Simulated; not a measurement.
# SiC: symmetry broken, then relaxed

This session takes SiC and sets out to break the symmetry and see whether a relaxation comes back.

The COD entry's cell or inner coordinates are ideal or old and differ from later refinements, so a difference from it is no clean test against experiment.

Computed with an electronic-structure code (DFT r2SCAN, scalar-relativistic, plane waves, PAW, unless a step's input says otherwise).

2 further runs of the same task are left out: 2 set aside as unsound or not needed.

**Experimental background.**

From “On-Demand CMOS-Compatible Fabrication of Ultrathin Self-Aligned SiC Nanowire Arrays”, 2018, pmc:6267454, for a powder of SiC: lattice constant a 4.3589 Å.

How close the calculation comes is told below.

## Step 1: Starting point

Symmetry: F-43m, No. 216, cubic system. Conventional cell: a = 4.356 Å, b = 4.356 Å, c = 4.356 Å, α = 90.00°, β = 90.00°, γ = 90.00°. Si (site symmetry -43m) has 4 C at 1.89 Å as nearest neighbours. C (site symmetry -43m) has 4 Si at 1.89 Å as nearest neighbours.

As a file:

```cif
data_structure
_symmetry_space_group_name_H-M 'F-43m'
_symmetry_Int_Tables_number 216
_cell_length_a 4.3563
_cell_length_b 4.3563
_cell_length_c 4.3563
_cell_angle_alpha 90.000
_cell_angle_beta 90.000
_cell_angle_gamma 90.000
_cell_volume 82.67
loop_
_atom_site_label
_atom_site_type_symbol
_atom_site_symmetry_multiplicity
_atom_site_Wyckoff_symbol
_atom_site_fract_x
_atom_site_fract_y
_atom_site_fract_z
_atom_site_occupancy
Si1 Si 4 a 0.00000 0.00000 0.00000 1
C1 C 4 c 0.25000 0.25000 0.25000 1
```

It is built from the cell relaxed beforehand with the same method (10.33 Å³/atom).

## Step 2: The reference: the undisturbed cell on the scan's mesh

The input, input.yaml:

```yaml
crystal:
  lattice:
    - [4.3562899735, 0.0, -4.3562899735]
    - [0.0, 4.3562899735, -4.3562899735]
    - [4.3562899735, 4.3562899735, 0.0]
  atoms:
    - { symbol: Si, position: [0.5, 0.0, 0.0] }
    - { symbol: Si, position: [0.5, 0.0, 0.5] }
    - { symbol: Si, position: [0.5, 0.5, 0.0] }
    - { symbol: Si, position: [0.5, 0.5, 0.5] }
    - { symbol: Si, position: [1.0, 0.0, 0.0] }
    - { symbol: Si, position: [1.0, 0.0, 0.5] }
    - { symbol: Si, position: [1.0, 0.5, 0.0] }
    - { symbol: Si, position: [1.0, 0.5, 0.5] }
    - { symbol: C, position: [0.125, 0.125, 0.125] }
    - { symbol: C, position: [0.125, 0.125, 0.625] }
    - { symbol: C, position: [0.125, 0.625, 0.125] }
    - { symbol: C, position: [0.125, 0.625, 0.625] }
    - { symbol: C, position: [0.625, 0.125, 0.125] }
    - { symbol: C, position: [0.625, 0.125, 0.625] }
    - { symbol: C, position: [0.625, 0.625, 0.125] }
    - { symbol: C, position: [0.625, 0.625, 0.625] }
basis:
  ecutwfc: 500
kpoints:
  mp_grid: { grid: [4, 4, 4] }
hamiltonian:
  xc: r2scan
scf:
  occupations: { method: gaussian, width: 0.05 }
output:
  forces: true
  stress: true
  eigenvalues: true
```

Started as:

```console
$ dft run input.yaml --threads 2 --pin off --max-ram 5120MiB --backend cpu --events-out ev --progress --plain --runs-dir out
```

What it wrote, cut to the lines that bear on the results:

```text
Warning: RAYON_NUM_THREADS=2 ignored (pool sized by the plan → 2); use --threads N
[...]
Pseudopotentials: kind: paw
Pseudopotential: Si, paw, valence charge 4, recommended cutoff 500 eV (meta_gga), Si.paw
Pseudopotential: C, paw, valence charge 4, recommended cutoff 500 eV (meta_gga), C.paw
Functional definition: r2SCAN
[...]
Crystal: 16 atoms, lattice volume = 165.341 Å³
Basis set: ecut = 500 eV, 4279 PW (Γ), exchange–correlation on 180×180×180 points (64 copies of the dense FFT grid, shifted against one another)
Bands: 48, of which v1, the nominal top of the filled ones, is band 32 counted from 1 (31 counted from 0)
Symmetry: 192 space group operations
[...]
E sigma→0 (E₀):  -7130.664051 eV
Fermi energy:    10.233174 eV
[...]
--- Forces (eV/Å), atoms counted from 1 ---
  atom   1  Si     0.00000000    -0.00000000    -0.00000000
  atom   2  Si     0.00000000    -0.00000000    -0.00000000
  atom   3  Si     0.00000000    -0.00000000     0.00000000
  atom   4  Si     0.00000000    -0.00000000     0.00000000
  atom   5  Si     0.00000000    -0.00000000     0.00000000
  atom   6  Si     0.00000000    -0.00000000     0.00000000
  atom   7  Si     0.00000000     0.00000000     0.00000000
  atom   8  Si     0.00000000    -0.00000000     0.00000000
[...]
--- Stress (GPa, compression-positive) ---
        0.010960       0.000000       0.000000
       -0.000000       0.010960      -0.000000
       -0.000000      -0.000000       0.010960
  P = ⅓ Tr σ = 0.0110 GPa (0.110 kbar)
--- Band table (eV; the first three rows and the last of 8) ---
[...]
```

It took 7.2 s on 2 threads of Oxide Virtual Turin-like (Zen 5), shared host; peak memory 0.77 GiB.

The cell is repeated 8 times, 16 atoms in all. The reference gives a free energy of -7130.6641 eV, pressure 0.01 GPa, largest force 0.000 eV/Å and gap on the mesh 1.71 eV.

## Step 3: The disturbance

All C atoms moved 0.3 Å in one direction. Displacements in the unstrained cell, with the mean shift removed:

| atom | ux (Å) | uy (Å) | uz (Å) |
| --- | --- | --- | --- |
| Si1 | 0.055 | 0.095 | -0.102 |
| Si2 | 0.055 | 0.095 | -0.102 |
| Si3 | 0.055 | 0.095 | -0.102 |
| Si4 | 0.055 | 0.095 | -0.102 |
| Si5 | 0.055 | 0.095 | -0.102 |
| Si6 | 0.055 | 0.095 | -0.102 |
| Si7 | 0.055 | 0.095 | -0.102 |
| Si8 | 0.055 | 0.095 | -0.102 |
| C9 | -0.055 | -0.095 | 0.102 |
| C10 | -0.055 | -0.095 | 0.102 |
| C11 | -0.055 | -0.095 | 0.102 |
| C12 | -0.055 | -0.095 | 0.102 |
| C13 | -0.055 | -0.095 | 0.102 |
| C14 | -0.055 | -0.095 | 0.102 |
| C15 | -0.055 | -0.095 | 0.102 |
| C16 | -0.055 | -0.095 | 0.102 |

## Step 4: Single point of the disturbed structure

The input, input.yaml:

```yaml
crystal:
  lattice:
    - [4.3562899735, 0.0, -4.3562899735]
    - [0.0, 4.3562899735, -4.3562899735]
    - [4.3562899735, 4.3562899735, 0.0]
  atoms:
    - { symbol: Si, position: [0.5071723872, 0.01635746, 0.0054076257] }
    - { symbol: Si, position: [0.5071723872, 0.01635746, 0.5054076257] }
    - { symbol: Si, position: [0.5071723872, 0.51635746, 0.0054076257] }
    - { symbol: Si, position: [0.5071723872, 0.51635746, 0.5054076257] }
    - { symbol: Si, position: [1.0071723872, 0.01635746, 0.0054076257] }
    - { symbol: Si, position: [1.0071723872, 0.01635746, 0.5054076257] }
    - { symbol: Si, position: [1.0071723872, 0.51635746, 0.0054076257] }
    - { symbol: Si, position: [1.0071723872, 0.51635746, 0.5054076257] }
    - { symbol: C, position: [0.1178276128, 0.10864254, 0.1195923743] }
    - { symbol: C, position: [0.1178276128, 0.10864254, 0.6195923743] }
    - { symbol: C, position: [0.1178276128, 0.60864254, 0.1195923743] }
    - { symbol: C, position: [0.1178276128, 0.60864254, 0.6195923743] }
    - { symbol: C, position: [0.6178276128, 0.10864254, 0.1195923743] }
    - { symbol: C, position: [0.6178276128, 0.10864254, 0.6195923743] }
    - { symbol: C, position: [0.6178276128, 0.60864254, 0.1195923743] }
    - { symbol: C, position: [0.6178276128, 0.60864254, 0.6195923743] }
basis:
  ecutwfc: 500
kpoints:
  mp_grid: { grid: [4, 4, 4] }
hamiltonian:
  xc: r2scan
scf:
  occupations: { method: gaussian, width: 0.05 }
output:
  forces: true
  stress: true
  eigenvalues: true
```

Started as:

```console
$ dft run input.yaml --threads 2 --pin off --max-ram 5120MiB --backend cpu --events-out ev --progress --plain --runs-dir out
```

What it wrote, cut to the lines that bear on the results:

```text
Warning: RAYON_NUM_THREADS=2 ignored (pool sized by the plan → 2); use --threads N
[...]
Pseudopotentials: kind: paw
Pseudopotential: Si, paw, valence charge 4, recommended cutoff 500 eV (meta_gga), Si.paw
Pseudopotential: C, paw, valence charge 4, recommended cutoff 500 eV (meta_gga), C.paw
Functional definition: r2SCAN
[...]
Crystal: 16 atoms, lattice volume = 165.341 Å³
[...]
  atom   5  Si    -5.54656522    -5.86298900     5.97447352
  atom   6  Si    -5.54656522    -5.86298900     5.97447352
  atom   7  Si    -5.54656522    -5.86298900     5.97447352
  atom   8  Si    -5.54656522    -5.86298900     5.97447352
[...]
--- Stress (GPa, compression-positive) ---
       20.656215      23.484907     -22.864565
       23.484906      14.740682     -21.308048
      -22.864566     -21.308050      13.470451
  P = ⅓ Tr σ = 16.2891 GPa (162.891 kbar)
--- Band table (eV; the first three rows and the last of 36) ---
[...]
```

It took 25 s on 2 threads of Oxide Virtual Turin-like (Zen 5), shared host; peak memory 0.88 GiB.

(Part 1 of 3 ends here.)
